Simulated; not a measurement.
# CuI: the cell at several levels of theory, part 2 of 4

Plane waves. The steps go on from the part before.

### Step 4. PBEsol: cell and atoms

Start: the result of step 2.

File input.yaml:

```yaml
crystal:
  lattice:
    - [4.2884667148, 0.0, 0.0]
    - [-2.1442333574, 3.7139211183, 0.0]
    - [0.0, 0.0, 7.0555124331]
  atoms:
    - { symbol: Cu, position: [0.3333333333, 0.6666666667, 0.0061193384] }
    - { symbol: Cu, position: [0.6666666667, 0.3333333333, 0.5061193384] }
    - { symbol: I, position: [0.3333333333, 0.6666666667, 0.3788806616] }
    - { symbol: I, position: [0.6666666667, 0.3333333333, 0.8788806616] }
kpoints:
  mp_grid: { grid: [6, 6, 4] }
hamiltonian:
  xc: pbesol
scf:
  occupations: { method: fermi_dirac, width: 0.02 }
relax:
  f_tol: 0.005
  cell: {}
```

The run is started by

```sh
dft run input.yaml --threads 2 --pin off --max-ram 2211MiB --backend cpu --events-out ev --progress --plain --runs-dir out
```

The log of the run:

```text
Warning: RAYON_NUM_THREADS=2 ignored (pool sized by the plan → 2); use --threads N
Engine: dft, aarch64-unknown-linux-gnu
Pseudopotentials: kind: paw
Pseudopotential: Cu, paw, valence charge 19, recommended cutoff 420 eV (normal), Cu.paw
Pseudopotential: I, paw, valence charge 17, recommended cutoff 420 eV (normal), I.paw
Functional definition: PBEsol
  exchange = pbesol_x
  correlation = pbesol_c
Crystal: 4 atoms, lattice volume = 112.373 Å³
Basis set: ecut = 420 eV, 2201 PW (Γ), exchange–correlation on 60×60×96 points (8 copies of the dense FFT grid, shifted against one another)
Bands: 44, of which v1, the nominal top of the filled ones, is band 36 counted from 1 (35 counted from 0)
Symmetry: 12 space group operations
Space group: P63mc (ITA 186), of the structure as read, at distance tolerance 4.8e-5 Å
k-points: 21 of 144 (time reversal used)
Non-local potential: Cu, projectors of the file, l = 0: 3, l = 1: 2, l = 2: 3, l = 3: 1
Non-local potential: I, projectors of the file, l = 0: 2, l = 1: 2, l = 2: 2, l = 3: 2
PAW form: soft (Blöchl's): semilocal exchange-correlation on the pseudo side does not see the compensation charge
PAW frozen core: Cu, regenerated for the run's functional, and the local potential with it (the file was generated under x = pbe(κ = 0.804, μ = 0.2195149727645171), c = pbe(β = 0.06672455060314922))
PAW frozen core: I, regenerated for the run's functional, and the local potential with it (the file was generated under x = pbe(κ = 0.804, μ = 0.2195149727645171), c = pbe(β = 0.06672455060314922))
PAW one-centre angular grid: Cu, 590 points (default); XC on 64 Gauss nodes
PAW one-centre angular grid: I, 590 points (default); XC on 64 Gauss nodes
Initial density: superposition of atomic densities (neutral atoms: chi_scale 0, normalization atom), corrected by the library's trained network
Initial wavefunctions: pseudopotential atomic-orbital guess
Functional: x = pbesol(κ = 0.804, μ = 0.12345679012345678), c = pbesol(β = 0.046)
SCF iter   1: F=—  HF=-28042.505392 eV  |F-HF|=—  |Δ(HF+E_count)|=         —  Δρ=7.73e-3  dr2=3.90e-2  ethr=1.77e-3  ⟨swp⟩=8.0  Hψ=4145  notcnv=0  defer=2
preconditioner: auto → Resta (q_TF=auto, 2.533 Å⁻¹)  ε∞=6.7  [insulator: Δε(μ)=0.944 eV  Ē_g=8.801 eV  σ=0.020 eV  W_gap=1.00  n_scr=34 (ndim 8)  ℏωp=21.0 eV  f_vac=0.181  D(μ)=0.00/eV (n_scr^D=0)  ε∞_Penn≈6.7]
SCF iter   2: F=—  HF=-28042.502434 eV  |F-HF|=—  |Δ(HF+E_count)|=   2.96e-3  Δρ=5.43e-3  dr2=2.10e-2  ethr=5.42e-5  ⟨swp⟩=2.5  Hψ=1998  notcnv=0  defer=57
SCF iter   3: F=—  HF=-28042.495839 eV  |F-HF|=—  |Δ(HF+E_count)|=   6.59e-3  Δρ=1.47e-3  dr2=2.57e-3  ethr=2.91e-5  ⟨swp⟩=2.1  Hψ=1309  notcnv=0  defer=57
SCF iter   4: F=—  HF=-28042.495505 eV  |F-HF|=—  |Δ(HF+E_count)|=   3.34e-4  Δρ=4.55e-4  dr2=1.60e-4  ethr=3.56e-6  ⟨swp⟩=2.0  Hψ=1356  notcnv=0  defer=57
SCF iter   5: F=—  HF=-28042.495553 eV  |F-HF|=—  |Δ(HF+E_count)|=   4.74e-5  Δρ=1.42e-4  dr2=3.89e-5  ethr=2.23e-7  ⟨swp⟩=2.3  Hψ=1313  notcnv=0  defer=57
SCF iter   6: F=—  HF=-28042.495594 eV  |F-HF|=—  |Δ(HF+E_count)|=   4.14e-5  Δρ=4.84e-5  dr2=2.48e-6  ethr=5.40e-8  ⟨swp⟩=2.0  Hψ=1245  notcnv=0  defer=57
SCF iter   7: F=—  HF=-28042.495597 eV  |F-HF|=—  |Δ(HF+E_count)|=   2.78e-6  Δρ=3.15e-5  dr2=9.58e-7  ethr=3.44e-9  ⟨swp⟩=2.0  Hψ=1455  notcnv=0  defer=57
SCF iter   8: F=-28042.495598 eV  HF=-28042.495598 eV  |F-HF|=8.08e-8  |Δ(HF+E_count)|=   7.00e-7  Δρ=5.04e-6  dr2=4.21e-8  ethr=1.39e-10  ⟨swp⟩=3.0  Hψ=3565  notcnv=0
SCF 1 converged in 8 iterations: F = -28042.495598 eV  dr2 = 4.21e-8
relax step   1: F+E_penalty+E_count = -28042.49559777 eV  Δ(F+E_penalty+E_count) = +0.000e0 eV  max|allowed force component| = 6.928e-3 eV/Å  Δτ_max = 0.0000 Å  P = -2.868 GPa  Ω = 112.373 Å³  (8 SCF iters, dr2 threshold 1.00e-7 eV, accepted)
Crystal: 4 atoms, lattice volume = 104.174 Å³
Basis set: ecut = 420 eV, 1997 PW (Γ), exchange–correlation on 60×60×96 points (8 copies of the dense FFT grid, shifted against one another)
Initial density: handed on by an earlier stage of this run
Initial wavefunctions: those handed on with the density
iter 1 solved again at ethr=2.58e-5 eV; its pass at ethr=3.10e-3 eV (dr2=1.85e-2 eV) is discarded
SCF iter   1: F=—  HF=-28042.575437 eV  |F-HF|=—  |Δ(HF+E_count)|=         —  Δρ=5.78e-3  dr2=1.99e-2  ethr=2.58e-5  ⟨swp⟩=3.0  Hψ=5113  notcnv=0
preconditioner: auto → Resta (q_TF=auto, 2.565 Å⁻¹)  ε∞=6.6  [insulator: Δε(μ)=1.192 eV  Ē_g=9.227 eV  σ=0.020 eV  W_gap=1.00  n_scr=34 (ndim 8)  ℏωp=21.8 eV  f_vac=0.143  D(μ)=0.00/eV (n_scr^D=0)  ε∞_Penn≈6.6]
SCF iter   2: F=—  HF=-28042.573322 eV  |F-HF|=—  |Δ(HF+E_count)|=   2.11e-3  Δρ=2.23e-3  dr2=6.47e-3  ethr=2.58e-5  ⟨swp⟩=2.0  Hψ=1377  notcnv=0
SCF iter   3: F=—  HF=-28042.571600 eV  |F-HF|=—  |Δ(HF+E_count)|=   1.72e-3  Δρ=2.25e-3  dr2=3.23e-3  ethr=8.98e-6  ⟨swp⟩=2.0  Hψ=1377  notcnv=0
SCF iter   4: F=—  HF=-28042.571065 eV  |F-HF|=—  |Δ(HF+E_count)|=   5.35e-4  Δρ=8.90e-4  dr2=5.82e-4  ethr=4.48e-6  ⟨swp⟩=2.0  Hψ=1232  notcnv=0
SCF iter   5: F=—  HF=-28042.571013 eV  |F-HF|=—  |Δ(HF+E_count)|=   5.15e-5  Δρ=1.75e-4  dr2=4.28e-5  ethr=8.09e-7  ⟨swp⟩=2.4  Hψ=1309  notcnv=0
SCF iter   6: F=—  HF=-28042.571021 eV  |F-HF|=—  |Δ(HF+E_count)|=   7.60e-6  Δρ=6.90e-5  dr2=3.33e-6  ethr=5.95e-8  ⟨swp⟩=2.2  Hψ=1272  notcnv=0
SCF iter   7: F=-28042.571023 eV  HF=-28042.571023 eV  |F-HF|=1.11e-7  |Δ(HF+E_count)|=   1.71e-6  Δρ=7.17e-6  dr2=9.71e-8  ethr=5.56e-10  ⟨swp⟩=3.9  Hψ=3701  notcnv=0
SCF 2 converged in 7 iterations: F = -28042.571023 eV  dr2 = 9.71e-8
relax step   2: F+E_penalty+E_count = -28042.57102280 eV  Δ(F+E_penalty+E_count) = -7.543e-2 eV  max|allowed force component| = 5.622e-3 eV/Å  Δτ_max = 0.0010 Å  P = +0.273 GPa  Ω = 104.174 Å³  energy of the carried Pulay correction = +2.400e-3 eV  (7 SCF iters, dr2 threshold 4.00e-7 eV, accepted)
Crystal: 4 atoms, lattice volume = 104.835 Å³
Basis set: ecut = 420 eV, 2033 PW (Γ), exchange–correlation on 60×60×96 points (8 copies of the dense FFT grid, shifted against one another)
iter 1 solved again at ethr=1.45e-7 eV; its pass at ethr=3.10e-3 eV (dr2=1.04e-4 eV) is discarded
SCF iter   1: F=—  HF=-28042.571370 eV  |F-HF|=—  |Δ(HF+E_count)|=         —  Δρ=5.48e-4  dr2=1.77e-4  ethr=1.45e-7  ⟨swp⟩=3.1  Hψ=4805  notcnv=0
preconditioner: auto → Resta (q_TF=auto, 2.563 Å⁻¹)  ε∞=6.6  [insulator: Δε(μ)=1.221 eV  Ē_g=9.221 eV  σ=0.020 eV  W_gap=1.00  n_scr=34 (ndim 8)  ℏωp=21.8 eV  f_vac=0.151  D(μ)=0.00/eV (n_scr^D=0)  ε∞_Penn≈6.6]
SCF iter   2: F=—  HF=-28042.571356 eV  |F-HF|=—  |Δ(HF+E_count)|=   1.37e-5  Δρ=2.33e-4  dr2=5.66e-5  ethr=1.45e-7  ⟨swp⟩=2.0  Hψ=1680  notcnv=0
SCF iter   3: F=—  HF=-28042.571339 eV  |F-HF|=—  |Δ(HF+E_count)|=   1.69e-5  Δρ=2.06e-4  dr2=2.69e-5  ethr=7.86e-8  ⟨swp⟩=2.0  Hψ=1638  notcnv=0
SCF iter   4: F=—  HF=-28042.571334 eV  |F-HF|=—  |Δ(HF+E_count)|=   4.63e-6  Δρ=7.47e-5  dr2=4.47e-6  ethr=3.74e-8  ⟨swp⟩=2.0  Hψ=1101  notcnv=0
SCF iter   5: F=—  HF=-28042.571334 eV  |F-HF|=—  |Δ(HF+E_count)|=   4.72e-7  Δρ=1.59e-5  dr2=3.10e-7  ethr=6.21e-9  ⟨swp⟩=3.0  Hψ=1394  notcnv=0
SCF iter   6: F=-28042.571334 eV  HF=-28042.571334 eV  |F-HF|=1.66e-8  |Δ(HF+E_count)|=   4.23e-8  Δρ=6.57e-6  dr2=3.33e-8  ethr=3.54e-10  ⟨swp⟩=4.0  Hψ=2943  notcnv=0
SCF 3 converged in 6 iterations: F = -28042.571334 eV  dr2 = 3.33e-8
relax step   3: F+E_penalty+E_count = -28042.57133398 eV  Δ(F+E_penalty+E_count) = -3.112e-4 eV  max|allowed force component| = 3.343e-3 eV/Å  Δτ_max = 0.0013 Å  P = -0.044 GPa  Ω = 104.835 Å³  energy of the carried Pulay correction = +2.200e-3 eV  (6 SCF iters, dr2 threshold 2.55e-7 eV, accepted)
Initial wavefunctions: pseudopotential atomic-orbital guess (no wavefunctions were taken with the density)
iter 1 solved again at ethr=5.17e-7 eV; its pass at ethr=3.10e-3 eV (dr2=3.72e-4 eV) is discarded
SCF iter   1: F=—  HF=-28042.568891 eV  |F-HF|=—  |Δ(HF+E_count)|=         —  Δρ=1.12e-4  dr2=1.85e-6  ethr=5.17e-7  ⟨swp⟩=3.3  Hψ=6493  notcnv=0
preconditioner: auto → Resta (q_TF=auto, 2.563 Å⁻¹)  ε∞=6.6  [insulator: Δε(μ)=1.217 eV  Ē_g=9.218 eV  σ=0.020 eV  W_gap=1.00  n_scr=34 (ndim 8)  ℏωp=21.8 eV  f_vac=0.151  D(μ)=0.00/eV (n_scr^D=0)  ε∞_Penn≈6.6]
SCF iter   2: F=—  HF=-28042.568901 eV  |F-HF|=—  |Δ(HF+E_count)|=   1.01e-5  Δρ=1.45e-4  dr2=1.38e-5  ethr=2.57e-9  ⟨swp⟩=2.3  Hψ=1691  notcnv=0
SCF iter   3: F=—  HF=-28042.568901 eV  |F-HF|=—  |Δ(HF+E_count)|=   6.90e-8  Δρ=7.11e-5  dr2=1.73e-6  ethr=2.57e-9  ⟨swp⟩=2.3  Hψ=1695  notcnv=0
SCF iter   4: F=—  HF=-28042.568900 eV  |F-HF|=—  |Δ(HF+E_count)|=   1.32e-6  Δρ=7.15e-6  dr2=2.18e-8  ethr=2.40e-9  ⟨swp⟩=2.0  Hψ=1680  notcnv=0
SCF iter   5: F=—  HF=-28042.568900 eV  |F-HF|=—  |Δ(HF+E_count)|=   7.10e-8  Δρ=4.23e-6  dr2=5.32e-9  ethr=3.03e-11  ⟨swp⟩=2.0  Hψ=1680  notcnv=0
SCF iter   6: F=—  HF=-28042.568900 eV  |F-HF|=—  |Δ(HF+E_count)|=   6.24e-9  Δρ=6.21e-7  dr2=3.64e-10  ethr=7.38e-12  ⟨swp⟩=2.0  Hψ=1281  notcnv=0
SCF iter   7: F=—  HF=-28042.568900 eV  |F-HF|=—  |Δ(HF+E_count)|=  6.26e-10  Δρ=2.26e-7  dr2=9.22e-11  ethr=1.00e-12  ⟨swp⟩=2.0  Hψ=1209  notcnv=0
SCF iter   8: F=-28042.568900 eV  HF=-28042.568900 eV  |F-HF|=3.64e-12  |Δ(HF+E_count)|=  1.27e-10  Δρ=2.81e-8  dr2=1.31e-12  ethr=1.00e-12  ⟨swp⟩=4.7  Hψ=2983  notcnv=0
SCF 4 converged in 8 iterations: F = -28042.568900 eV  dr2 = 1.31e-12
relax step   4: F+E_penalty+E_count = -28042.56890006 eV  Δ(F+E_penalty+E_count) = +2.434e-3 eV  max|allowed force component| = 3.341e-3 eV/Å  Δτ_max = 0.0000 Å  P = -0.036 GPa  Ω = 104.835 Å³  stress off target by 4.18e-2 GPa  SCF on the basis re-selected at this cell (its energy is not comparable with the rows above)  (8 SCF iters)
basis re-selected at this cell: Δ(F+E_penalty+E_count) = +2.434e-3 eV, ΔP = +0.007 GPa vs the last step (what re-selecting the basis moved, of the pressure what is left beyond the Pulay correction that the steps carried, after the strain that the cell walked since its last selection, with what the two solves' SCF thresholds leave and, on support functions, any second-order correction that the steps lacked; it is no measure of the basis error at this ecutwfc). This SCF's stress stands 4.18e-2 GPa from its target on what of the cell is left free (relax.cell.stress_tol is 5.00e-2 GPa) and its largest allowed force component is 3.34e-3 eV/Å (relax.f_tol is 5.00e-3 eV/Å): within both
SCF converged after 8 iterations
Free energy (F): -28042.568900 eV
Harris-Foulkes:  -28042.568900 eV  (|F-HF|=3.64e-12)
Internal energy: -28042.568900 eV  (E = F + TS)
E sigma→0 (E₀):  -28042.568900 eV
Fermi energy:    9.534400 eV
--- Per-component energies (eV) ---
  E_band       = -1692.687161
  E_kinetic    = 981.481038
  E_local      = -14975.925844  (includes V_loc(G=0)·N_el)
  E_nonlocal   = 632.770455
  E_hartree    = 6964.723224
  E_xc         = -428.597650
  E_vxc        = -482.826106  (∫ρ·V_xc dr)
  E_paw        = -12750.294709  (= ΣΔE_a)
  E_vpaw       = -1777.633880  (= ΣTr[D̂ρ^β])
  E_aug_tail   = 0.000633  (compensation charges beyond the density's cutoff)
  E_ewald      = -8467.962734
  E_core_change = 1.236689  (= ΣΔE_core)
  E_smearing   = -0.000000  (= −TS)
  E_closure    = 0.000000  (closes the sum)
  Σ components = -28042.568900   (vs F -28042.568900, Δ=0.00e0)
--- Forces (eV/Å), atoms counted from 1 ---
  atom   1  Cu    -0.00000000     0.00000000     0.00334127
  atom   2  Cu    -0.00000000    -0.00000000     0.00334127
  atom   3  I     -0.00000000     0.00000000    -0.00334131
  atom   4  I      0.00000000    -0.00000000    -0.00334131
  max |Σ_I F_I| component: 9.52e-8 eV/Å
--- Stress (GPa, compression-positive) ---
       -0.033728       0.000000      -0.000000
       -0.000000      -0.033728       0.000000
       -0.000000       0.000000      -0.041799
  P = ⅓ Tr σ = -0.0364 GPa (-0.364 kbar)
--- Relaxed structure (3 steps of the walk, 3 accepted, 1 SCFs on fresh bases) ---
  F+E_penalty+E_count = -28042.56890006 eV   max|allowed force component| = 3.341e-3 eV/Å   (the final SCF, on the basis selected at the relaxed cell)
  cell:  # Å, volume = 104.8346 Å³
    - [4.189355814287475, 0.0, -1.083983289820508e-17]
    - [-2.0946779071437374, 3.628088560664996, 5.41991644910254e-18]
    - [-1.78340140829535e-17, -7.509021582712522e-34, 6.89730358486904]
  atoms:
    - { symbol: Cu, position: [0.33333333333333337, 0.6666666666666667, 0.0061607107022584135] }
    - { symbol: Cu, position: [0.6666666666666667, 0.33333333333333337, 0.5061607107022584] }
    - { symbol: I, position: [0.33333333333333337, 0.6666666666666667, 0.3788392892977417] }
    - { symbol: I, position: [0.6666666666666667, 0.33333333333333337, 0.8788392892977417] }
```

Wall time 32 s (2 threads of an Arm CPU, shared host); peak memory 0.46 GiB.

Ionic steps:

| step | energy change (meV/atom) | largest force (eV/Å) | pressure (GPa) | volume (Å³/atom) |
| --- | --- | --- | --- | --- |
| 1 | 0.0 | 0.0069 | -2.87 | 28.093 |
| 2 | -18.9 | 0.0056 | 0.27 | 26.044 |
| 3 | -18.9 | 0.0033 | -0.04 | 26.209 |
| 4 | -18.3 | 0.0033 | -0.04 | 26.209 |

Step 4 solves the same cell on a plane-wave basis chosen anew, so the energy can jump there without a move.

The table lists every geometry solved, with passes on a fresh basis, whose energies don't compare exactly with the rows above.

|  | before | after | change |
| --- | --- | --- | --- |
| a (Å) | 4.288 | 4.189 | -2.31 % |
| c (Å) | 7.056 | 6.897 | -2.24 % |
| volume (Å³/atom) | 28.093 | 26.209 | -6.71 % |
| shortest distance (Å) | 2.630 | 2.570 | -2.26 % |
| space group | P6_3mc | P6_3mc | same |

(Part 2 of 4 ends here.)
